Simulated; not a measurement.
# MoS2: maximally localised Wannier functions, part 3 of 4

Where do the localised orbitals of MoS2 sit, how far are they spread, and how do the settings change that? The runs, in order: PBE, anion s p, 6×6×6; PBE, anion s p, 4×4×4; PBE, anion s p, 8×8×8; PBE, anion p, 6×6×6; PBE, metal d and anion p, 6×6×6; PBE, metal d and anion p, disentangled, 6×6×6; PBE, metal d, 6×6×6; r2SCAN, anion s p, 6×6×6; r2SCAN, metal d, 6×6×6; HSE06, anion s p, 6×6×6 (level, trial orbitals, Wannier mesh).

Plane waves, PAW; no spin polarisation. The steps go on from the part before.

## Step 7: PBE, metal d and anion p, disentangled, 6×6×6

File input.yaml:

```yaml
crystal:
  lattice:
    - [1.5875903418, 0.9165957112, 6.1939280997]
    - [-1.5875903418, 0.9165957112, 6.1939280997]
    - [0.0, -1.8331914224, 6.1939280997]
  atoms:
    - { symbol: Mo, position: [9.65174e-05, 9.65174e-05, 9.65174e-05] }
    - { symbol: S, position: [0.249790678, 0.249790678, 0.249790678] }
    - { symbol: S, position: [0.4171128046, 0.4171128046, 0.4171128046] }
kpoints:
  mp_grid: { grid: [8, 8, 8] }
  band_path:
    path:
      - [[0.0, 0.0, 0.0], [-0.5, -0.5, -0.5], [-0.5, -0.1812659676847, -0.8187340323153]]
      - [[-0.1812659676847, 0.1812659676847, -0.5], [3.902477779119e-16, -3.382617961661e-17, -0.5], [0.0, 0.0, 0.0], [4.802124408498e-16, 0.3406329838423, -0.3406329838423]]
      - [[-0.3406329838423, -3.568342832174e-17, -0.6593670161577], [-0.5, -3.284404867582e-17, -0.5], [0.0, 0.0, 0.0]]
    npoints: 10
hamiltonian:
  xc: pbe
scf:
  occupations: { method: fixed }
  n_extra_bands: 11
output:
  forces: false
  stress: false
  eigenvalues: true
  wannier:
    kmesh: [6, 6, 6]
    projections: [{ species: Mo, l: d, shell: 4 }, { species: S, l: p, shell: 3 }]
    minimise: true
    write_hr: true
    conv_tol: 1.0e-08
    max_iter: 3000
    disentanglement: { window: [0.78, 20.82], frozen_window: [4.78, 12.82] }
```

Started as:

```bash
$ dft run input.yaml --threads 4 --pin off --max-ram 3686MiB --backend cpu --events-out ev --progress --plain --runs-dir out
```

The log of the run:

```text
Warning: RAYON_NUM_THREADS=4 ignored (pool sized by the plan → 4); use --threads N
basis.fft_grid_basis auto: the FFT boxes are laid along the combinations [[1, 0, -1], [0, 1, -1], [0, 0, 1]] of the cell's own vectors, 3.175, 3.175 and 6.460 Å long. The dense box has 24×24×45 points. Along the cell's own vectors, as sized, it would have 45×45×45, 3.52 times as many. Of the 6 symmetry operations that the crystal satisfies within crystal.symmetry.tolerance (time reversal apart; of a slab, those that keep its plane) the dense box along the cell's own vectors carries 6, and the one as laid loses 4 of those. basis.fft_grid_basis: typed keeps the cell's own vectors: state it where this run's energies or levels are differenced outside the engine with another run's, or held beside a run that keeps those vectors.
scf.n_extra_bands = 11 over 13 filled bands (N_el = 26.0): the run solves 24 bands
Engine: dft, x86_64-unknown-linux-gnu
Pseudopotentials: kind: paw
Pseudopotential: Mo, paw, valence charge 14, recommended cutoff 420 eV (normal), Mo.paw
Pseudopotential: S, paw, valence charge 6, recommended cutoff 420 eV (normal), S.paw
Functional definition: PBE
  parameter kappa = 0.804
  parameter beta = 0.06672455060314922
  exchange = pbe_x(kappa = kappa, mu = beta*pi^2/3)
  correlation = pbe_c(beta = beta)
Crystal: 3 atoms, lattice volume = 54.080 Å³
Basis set: ecut = 420 eV, 1035 PW (Γ), FFT grids on a1−a3, a2−a3, a3
Bands: 24, of which v1, the nominal top of the filled ones, is band 13 counted from 1 (12 counted from 0)
Symmetry: 6 space group operations
Space group: R3m (ITA 160), of the structure as read, at distance tolerance 3.8e-5 Å
k-points: 65 of 512 (time reversal used)
Non-local potential: Mo, projectors of the file, l = 0: 3, l = 1: 2, l = 2: 2, l = 3: 1
Non-local potential: S, projectors of the file, l = 0: 2, l = 1: 2, l = 2: 2
PAW form: soft (Blöchl's): semilocal exchange-correlation on the pseudo side does not see the compensation charge
PAW one-centre angular grid: Mo, 590 points (default); XC on 64 Gauss nodes
PAW one-centre angular grid: S, 110 points (default); XC on 64 Gauss nodes
Initial density: superposition of atomic densities (neutral atoms: chi_scale 0, normalization atom), corrected by the library's trained network
Initial wavefunctions: pseudopotential atomic-orbital guess
Functional: x = pbe(κ = 0.804, μ = 0.2195149727645171), c = pbe(β = 0.06672455060314922)
SCF iter   1: F=—  HF=-6762.770319 eV  |F-HF|=—  |Δ(HF+E_count)|=         —  Δρ=5.41e-3  dr2=3.76e-3  ethr=1.77e-3  ⟨swp⟩=4.9  Hψ=6711  notcnv=0  defer=579
preconditioner: auto → none  [insulator: Δε(μ)=1.046 eV  Ē_g=12.729 eV  n_scr=16 (ndim 8)  ℏωp=21.4 eV  f_vac=0.018  ε∞_Penn≈3.8]
SCF iter   2: F=—  HF=-6762.774625 eV  |F-HF|=—  |Δ(HF+E_count)|=   4.31e-3  Δρ=2.88e-3  dr2=1.78e-3  ethr=1.45e-5  ⟨swp⟩=2.4  Hψ=2797  notcnv=0  defer=585
SCF iter   3: F=—  HF=-6762.777412 eV  |F-HF|=—  |Δ(HF+E_count)|=   2.79e-3  Δρ=2.42e-3  dr2=8.55e-3  ethr=6.86e-6  ⟨swp⟩=2.5  Hψ=2050  notcnv=0  defer=585  recentre
SCF iter   4: F=—  HF=-6762.776566 eV  |F-HF|=—  |Δ(HF+E_count)|=   8.46e-4  Δρ=3.27e-4  dr2=7.81e-5  ethr=6.86e-6  ⟨swp⟩=2.0  Hψ=1701  notcnv=0  defer=585
SCF iter   5: F=—  HF=-6762.776570 eV  |F-HF|=—  |Δ(HF+E_count)|=   3.64e-6  Δρ=1.25e-4  dr2=2.20e-5  ethr=3.00e-7  ⟨swp⟩=2.0  Hψ=1586  notcnv=0  defer=447
SCF iter   6: F=—  HF=-6762.776567 eV  |F-HF|=—  |Δ(HF+E_count)|=   2.21e-6  Δρ=5.24e-5  dr2=9.39e-7  ethr=8.44e-8  ⟨swp⟩=2.2  Hψ=1355  notcnv=0  defer=447
SCF iter   7: F=-6762.776569 eV  HF=-6762.776568 eV  |F-HF|=1.45e-7  |Δ(HF+E_count)|=   9.53e-7  Δρ=1.53e-5  dr2=6.55e-8  ethr=3.85e-10  ⟨swp⟩=8.2  Hψ=8697  notcnv=0
SCF 1 converged in 7 iterations: F = -6762.776569 eV  dr2 = 6.55e-8
NSCF: frozen V_eff on 73 k-points
NSCF: frozen V_eff on 34 k-points
the Wannier pass solved 34 of the 216 points of its mesh, and has the states at the others by symmetry: states obtained by the crystal's operations at points that were solved too leave a residual of 2.01e-13 eV (read by the count's bands and the next), within 5.56e-6 eV
NSCF: frozen V_eff on 34 k-points
the Wannier pass solved 34 of the 216 points of its mesh, and has the states at the others by symmetry: states obtained by the crystal's operations at points that were solved too leave a residual of 2.49e-13 eV (read by the count's bands and the next), within 5.56e-6 eV
SCF converged after 7 iterations
Free energy (F): -6762.776569 eV
Harris-Foulkes:  -6762.776568 eV  (|F-HF|=1.45e-7)
Internal energy: -6762.776569 eV  (E = F + TS)
E sigma→0 (E₀):  -6762.776569 eV
Fermi energy:    10.781144 eV
--- Per-component energies (eV) ---
  E_band       = -160.224424
  E_kinetic    = 656.276970
  E_local      = -1998.909768  (includes V_loc(G=0)·N_el)
  E_nonlocal   = 199.211663
  E_hartree    = 770.873678
  E_xc         = -378.629686
  E_vxc        = -405.177276  (∫ρ·V_xc dr)
  E_paw        = -4401.551694  (= ΣΔE_a)
  E_vpaw       = -153.367553  (= ΣTr[D̂ρ^β])
  E_aug_tail   = 0.000042  (compensation charges beyond the density's cutoff)
  E_ewald      = -1610.047774
  E_smearing   = -0.000000  (= −TS)
  E_closure    = -0.000000  (closes the sum)
  Σ components = -6762.776569   (vs F -6762.776569, Δ=0.00e0)
--- Band table (eV; the first three rows and the last of 65) ---
  k-point 0: bands = ["-50.7694", "-24.9160", "-24.7006", "-24.7006", "-4.1974", "-2.5460", "3.9236", "7.4318", "7.4318", "8.5323", "8.5323", "9.5338", "9.6534", "12.8063", "12.8063", "13.1830", "13.1830", "16.2385", "18.8395", "19.2205", "20.8703", "20.8703", "22.6205", "22.6205"]
  k-point 1: bands = ["-50.7637", "-24.9047", "-24.7580", "-24.7136", "-3.9630", "-2.4718", "4.1924", "6.9582", "7.6736", "7.8060", "8.1850", "9.5445", "9.7846", "12.5277", "12.7568", "12.9432", "13.1784", "17.2298", "19.2749", "19.7146", "20.6766", "21.4030", "21.5451", "22.6076"]
  k-point 2: bands = ["-50.7500", "-24.8946", "-24.8773", "-24.7450", "-3.3412", "-2.2754", "4.6818", "6.1577", "6.7022", "7.5319", "8.2855", "9.1453", "9.2997", "12.0178", "12.5381", "13.3463", "13.7827", "18.0898", "18.9827", "19.6178", "20.4492", "21.4383", "22.8530", "22.9537"]
  k-point 64: bands = ["-50.7694", "-24.9161", "-24.7006", "-24.7006", "-3.9584", "-2.9452", "4.8823", "7.3521", "7.4176", "7.4176", "8.5596", "8.5596", "10.7811", "12.8953", "12.8953", "13.0584", "13.0584", "16.3563", "19.2974", "20.6790", "20.6790", "20.7639", "22.2282", "23.0232"]
Wannier search: line search 1 of at most 3000: gauge-dependent spread (as the search counts it) 0.9259988 Å², largest recent change 3.2e-1 Å² and fall left 1.2e-4 Å² against conv_tol 1.0e-8 Å², 0 stops escaped
WARN: <dir> 234 periodic images of 234 elements of H(R) lie 4.88e-4 to 1.95e-3 Å beyond their element's nearest image, near the 9.77e-4 Å window within which an element is shared among its images; whether they share it moves the interpolated H(k) by 1.9e-3 eV (Frobenius norm, root mean square over the Brillouin zone); at the model's own mesh points H(k) does not change
```

Wall time 2.4 s (4 threads of AMD EPYC 9R45 (Zen 5), shared host); peak memory 0.46 GiB.

wannier.win, as written (k points left out):

```
! dft wannier90 interface
! projections by site (counted from 0) and shell: 0 4D, 1 3P, 2 3P
! states of the run's bands (counted from 1): 1-22
num_bands = 22
num_wann  = 11
num_iter  = 2000
conv_tol = 1e-8
conv_window = 5
dis_win_min = 0.78
dis_win_max = 20.82
dis_froz_min = 4.78
dis_froz_max = 12.82
dis_num_iter = 10000
guiding_centres = true
write_hr = true

begin unit_cell_cart
Ang
  1.5875903417990644  0.9165957112005401  6.1939280997
  -1.5875903417990644  0.9165957112005401  6.1939280997
  0.0  -1.8331914224010801  6.1939280997
end unit_cell_cart

begin atoms_frac
Mo  9.65174e-5  9.65174e-5  9.65174e-5
S  0.249790678  0.249790678  0.249790678
S  0.4171128046  0.4171128046  0.4171128046
end atoms_frac

mp_grid = 6 6 6
```

The windows are typed on the program's own energy scale, on which the last band filled by count tops at 10.78 eV.

The head of wannier.spreads.toml:

```toml
omega_i_ang2 = 16.180822583595038
omega_d_ang2 = 0.018658027392849653
omega_od_ang2 = 0.8992302231238093
omega_total_ang2 = 17.098710834111696
least_projectability = 0.5409438953326646
b_vectors_match_mmn = true
n_iter = 55
converged = true
rejected_fitted_steps = 0
dis_converged = true
dis_n_iter = 120
dis_n_moved = 0
dis_level_miss = 0.0017833389887551567
```

The functions (centres in Å, on-site energies from the top of the filled bands):

```
 n       x       y      z  spread (Å²)  on-site (eV)  nearest atoms  distance (Å)
 1   0.086   0.050  0.003        1.537        -0.681            Mo1          0.10
 2   0.002  -0.025  0.003        1.514         0.520            Mo1          0.02
 3  -0.002   0.025  0.003        1.514         0.519            Mo1          0.03
 4   0.000  -0.100  0.004        1.537        -0.680            Mo1          0.10
 5  -0.086   0.050  0.004        1.537        -0.680            Mo1          0.10
 6   0.000  -0.001  4.552        1.620        -2.582             S2          0.09
 7  -0.001   0.008  4.685        1.545        -2.372             S2          0.04
 8   0.001  -0.007  4.684        1.545        -2.369             S2          0.04
 9  -0.011   0.006  7.839        1.646        -2.583             S3          0.09
10   0.012   0.007  7.708        1.550        -2.374             S3          0.04
11  -0.001  -0.014  7.708        1.551        -2.374             S3          0.04
```

The largest hoppings ⟨m, 0|H|n, R⟩, one of each Hermitian pair (signs follow the phases of the functions):

```
 m  n      R  distance (Å)  t (eV)
 8  3  0 0 1          2.35  -1.575
11  3  0 0 1          2.35   1.430
11  2  0 1 0          2.37  -1.214
 7  2  0 1 0          2.36  -1.131
10  2  1 0 0          2.36   1.128
 9  3  0 0 1          2.45   1.052
 6  9  0 0 0          3.29   1.025
 8  2  1 0 0          2.37  -0.970
 6  3  0 0 1          2.44   0.965
 7  3  1 0 0          2.38  -0.956
 9  1  1 0 0          2.54  -0.938
 9  5  0 1 0          2.53  -0.933
 6  4  0 0 1          2.54   0.930
 9  4  0 0 1          2.54  -0.928
```

Interpolated bands at the corners of the path, eV from the top of the filled bands (the lowest 3 left out):

```
point     e4     e5     e6     e7    e8    e9   e10   e11
    Γ  -2.25  -2.25  -1.25  -1.13  2.03  2.03  2.40  2.40
    T  -3.36  -2.22  -2.22   0.00  2.11  2.11  2.28  2.28
  H_2  -4.32  -3.71  -2.78  -0.74  1.00  2.33  2.99  4.22
  H_0  -4.32  -3.71  -2.78  -0.74  1.01  2.33  2.99  4.22
    L  -3.94  -2.32  -1.61  -1.43  1.58  2.00  3.44  3.81
    Γ  -2.25  -2.25  -1.25  -1.13  2.03  2.03  2.40  2.40
  S_0  -4.32  -3.63  -2.83  -0.72  0.98  2.33  2.98  4.23
  S_2  -4.32  -3.63  -2.83  -0.72  0.98  2.33  2.98  4.23
    F  -3.87  -2.86  -1.79  -1.27  1.54  2.12  3.45  3.84
    Γ  -2.25  -2.25  -1.25  -1.13  2.03  2.03  2.40  2.40
```

Along the path each interpolated band stays within 0.03, 0.01, 0.01, 0.01, 0.01, 0.01, 0.01, 0.03, 0.07, 0.40, 0.37 eV of the nearest computed level, from the lowest band up; bands outside the frozen window needn't match, and between the mesh's points a coarse mesh lets the others stray too.

## Step 8: PBE, metal d, 6×6×6

Changes to input.yaml since step 7:

```diff
@@ -21,3 +21,3 @@
   occupations: { method: fixed }
-  n_extra_bands: 11
+  n_extra_bands: 6
 output:
@@ -28,3 +28,3 @@
     kmesh: [6, 6, 6]
-    projections: [{ species: Mo, l: d, shell: 4 }, { species: S, l: p, shell: 3 }]
+    projections: [{ species: Mo, l: d, shell: 4 }]
     minimise: true
@@ -33,2 +33,5 @@
     max_iter: 3000
-    disentanglement: { window: [0.78, 20.82], frozen_window: [4.78, 12.82] }
+  write_density: true
+  write_potential: true
+  elf: true
+  volumetric_format: npy
```

Started as:

```bash
$ dft run input.yaml --threads 4 --pin off --max-ram 3686MiB --backend cpu --events-out ev --progress --plain --runs-dir out
```

The log of the run, cut to the lines that bear on the results:

```text
Warning: RAYON_NUM_THREADS=4 ignored (pool sized by the plan → 4); use --threads N
[...]
scf.n_extra_bands = 6 over 13 filled bands (N_el = 26.0): the run solves 19 bands
[...]
[... 4 set-up lines as earlier in the session ...]
[...]
Crystal: 3 atoms, lattice volume = 54.080 Å³
Basis set: ecut = 420 eV, 1035 PW (Γ), FFT grids on a1−a2, a2, −a2+a3
[...]
  k-point 0: bands = ["-50.7694", "-24.9160", "-24.7006", "-24.7006", "-4.1975", "-2.5461", "3.9236", "7.4318", "7.4318", "8.5323", "8.5323", "9.5338", "9.6534", "12.8063", "12.8063", "13.1830", "13.1830", "16.2385", "18.8395"]
[...]
Wannier search: line search 1 of at most 3000: gauge-dependent spread (as the search counts it) 0.4593754 Å², largest recent change 8.7e-2 Å² and fall left 4.5e-5 Å² against conv_tol 1.0e-8 Å², 0 stops escaped
WARN: <dir> a band of the set crosses the run's gap, since the projections lie in filled bands at some points and in empty ones at others. For the bands on one side, type output.wannier.disentanglement.window
```

Wall time 1.5 s (4 threads of AMD EPYC 9R45 (Zen 5), shared host); peak memory 0.47 GiB.

wannier.win, as written (k points left out):

```
! dft wannier90 interface
! projections by site (counted from 0) and shell: 0 4D
! states of the run's bands (counted from 1): combinations of 7-17
! their least projectability: 0.4973
num_bands = 5
num_wann  = 5
num_iter  = 2000
conv_tol = 1e-8
conv_window = 5
guiding_centres = true
write_hr = true

begin unit_cell_cart
Ang
  1.5875903417990644  0.9165957112005401  6.1939280997
  -1.5875903417990644  0.9165957112005401  6.1939280997
  0.0  -1.8331914224010801  6.1939280997
end unit_cell_cart

begin atoms_frac
Mo  9.65174e-5  9.65174e-5  9.65174e-5
S  0.249790678  0.249790678  0.249790678
S  0.4171128046  0.4171128046  0.4171128046
end atoms_frac

mp_grid = 6 6 6
```

wannier.win names the bands that the functions span: combinations of 7-17 (counted from 1; 13 are filled). Combinations are drawn from entangled bands, so such a model needn't follow any one band.

The head of wannier.spreads.toml:

```toml
omega_i_ang2 = 14.98665513145577
omega_d_ang2 = 0.07881690850476455
omega_od_ang2 = 0.3743086943800414
omega_total_ang2 = 15.439780734340575
least_projectability = 0.49733965209148834
b_vectors_match_mmn = true
n_iter = 64
converged = true
rejected_fitted_steps = 2
```

The functions (centres in Å, on-site energies from the top of the filled bands):

```
n       x       y      z  spread (Å²)  on-site (eV)  nearest atoms  distance (Å)
1  -0.045   0.026  0.005        2.910        -1.599            Mo1          0.05
2   0.000  -0.099  0.003        3.356        -1.956            Mo1          0.10
3   0.000   0.101  0.003        3.354        -1.958            Mo1          0.10
4   0.000  -0.052  0.005        2.910        -1.599            Mo1          0.05
5   0.045   0.026  0.005        2.910        -1.599            Mo1          0.05
```

The largest hoppings ⟨m, 0|H|n, R⟩, one of each Hermitian pair (moduli):

```
m  n       R  distance (Å)  |t| (eV)
3  2  0 1 -1          3.00     0.855
3  2  1 0 -1          3.00     0.855
5  5  0 1 -1          3.18     0.808
1  1  1 0 -1          3.18     0.808
4  4  1 -1 0          3.18     0.808
2  3  1 -1 0          3.18     0.696
3  2  1 -1 0          3.18     0.696
5  1  1 -1 0          3.08     0.548
5  4  1 0 -1          3.08     0.548
1  4  0 1 -1          3.08     0.548
2  3  1 0 -1          3.35     0.537
2  3  0 1 -1          3.35     0.537
4  5  1 0 -1          3.27     0.486
4  1  0 1 -1          3.27     0.486
```

Interpolated bands at the corners of the path, eV from the top of the filled bands:

```
point     e1     e2     e3     e4     e5
    Γ  -4.85  -3.23  -3.23  -1.76  -1.76
    T  -4.69  -3.23  -3.23  -1.79  -1.79
  H_2  -5.81  -0.95  -0.09   0.23   1.89
  H_0  -5.68  -0.95  -0.09   0.23   1.75
    L  -3.73  -3.39  -1.43  -0.19   1.58
    Γ  -4.85  -3.23  -3.23  -1.76  -1.76
  S_0  -5.78  -0.96   0.13   0.15   1.95
  S_2  -5.78  -0.96   0.13   0.15   1.95
    F  -3.89  -3.36  -1.01  -0.04   1.54
    Γ  -4.85  -3.23  -3.23  -1.76  -1.76
```

Along the path each interpolated band stays within 1.64, 0.85, 0.95, 1.52, 1.22 eV of the nearest computed level, from the lowest band up.

Misses of an eV or more mean that the model does not follow those bands.

## Step 9: r2SCAN, anion s p, 6×6×6

Changes to input.yaml since step 8:

```diff
@@ -18,3 +18,3 @@
 hamiltonian:
-  xc: pbe
+  xc: r2scan
 scf:
@@ -28,3 +28,3 @@
     kmesh: [6, 6, 6]
-    projections: [{ species: Mo, l: d, shell: 4 }]
+    projections: [{ species: S, l: s, shell: 3 }, { species: S, l: p, shell: 3 }]
     minimise: true
```

Started as:

```bash
$ dft run input.yaml --threads 4 --pin off --max-ram 3686MiB --backend cpu --events-out ev --progress --plain --runs-dir out
```

The log of the run, cut to the lines that bear on the results:

```text
Warning: RAYON_NUM_THREADS=4 ignored (pool sized by the plan → 4); use --threads N
[...]
scf.n_extra_bands = 6 over 13 filled bands (N_el = 26.0): the run solves 19 bands
[...]
[... 1 set-up line as earlier in the session ...]
Pseudopotential: Mo, paw, valence charge 14, recommended cutoff 500 eV (meta_gga), Mo.paw
Pseudopotential: S, paw, valence charge 6, recommended cutoff 500 eV (meta_gga), S.paw
Functional definition: r2SCAN
[...]
Crystal: 3 atoms, lattice volume = 54.080 Å³
[...]
E sigma→0 (E₀):  -6782.147916 eV
Fermi energy:    10.677750 eV
[...]
--- Band table (eV; the first three rows and the last of 65) ---
  k-point 0: bands = ["-52.8778", "-26.2812", "-26.0605", "-26.0605", "-5.0173", "-3.2898", "3.5350", "7.1480", "7.1480", "8.2818", "8.2818", "9.3132", "9.5213", "12.8424", "12.8424", "13.2092", "13.2092", "16.6827", "19.4168"]
[...]
Wannier search: line search 1 of at most 3000: gauge-dependent spread (as the search counts it) 3.8846922 Å², largest recent change 5.2e-1 Å² and fall left 1.6e-2 Å² against conv_tol 1.0e-8 Å², 0 stops escaped
```

Wall time 3 s (4 threads of AMD EPYC 9R45 (Zen 5), shared host); peak memory 0.58 GiB.

wannier.win names the bands that the functions span: 5-6, combinations of 7-17 (counted from 1; 13 are filled). Combinations are drawn from entangled bands, so such a model needn't follow any one band.

The head of wannier.spreads.toml:

```toml
omega_i_ang2 = 11.054058728084783
omega_d_ang2 = 0.022321094944016982
omega_od_ang2 = 2.0346992014244702
omega_total_ang2 = 13.11107902445327
least_projectability = 0.7763299465371925
b_vectors_match_mmn = true
n_iter = 37
converged = true
rejected_fitted_steps = 4
```

The functions (centres in Å, on-site energies from the top of the filled bands):

```
n       x       y      z  spread (Å²)  on-site (eV)  nearest atoms  distance (Å)
1   0.000   0.000  4.259        1.617        -6.573             S2          0.38
2   0.000   0.000  8.145        1.632        -6.504             S3          0.39
3  -0.423   0.244  5.023        1.647        -6.346             S2          0.62
4   0.423   0.244  5.023        1.647        -6.346             S2          0.62
5   0.000  -0.489  5.023        1.647        -6.346             S2          0.62
6   0.428   0.247  7.374        1.641        -6.365             S3          0.62
7  -0.428   0.247  7.374        1.641        -6.365             S3          0.62
8   0.000  -0.494  7.374        1.641        -6.365             S3          0.62
```

Along the path each interpolated band stays within 0.01, 0.01, 0.36, 0.56, 0.81, 0.82, 1.17, 1.17 eV of the nearest computed level, from the lowest band up.

Misses of an eV or more mean that the model does not follow those bands.

(Part 3 of 4 ends here.)
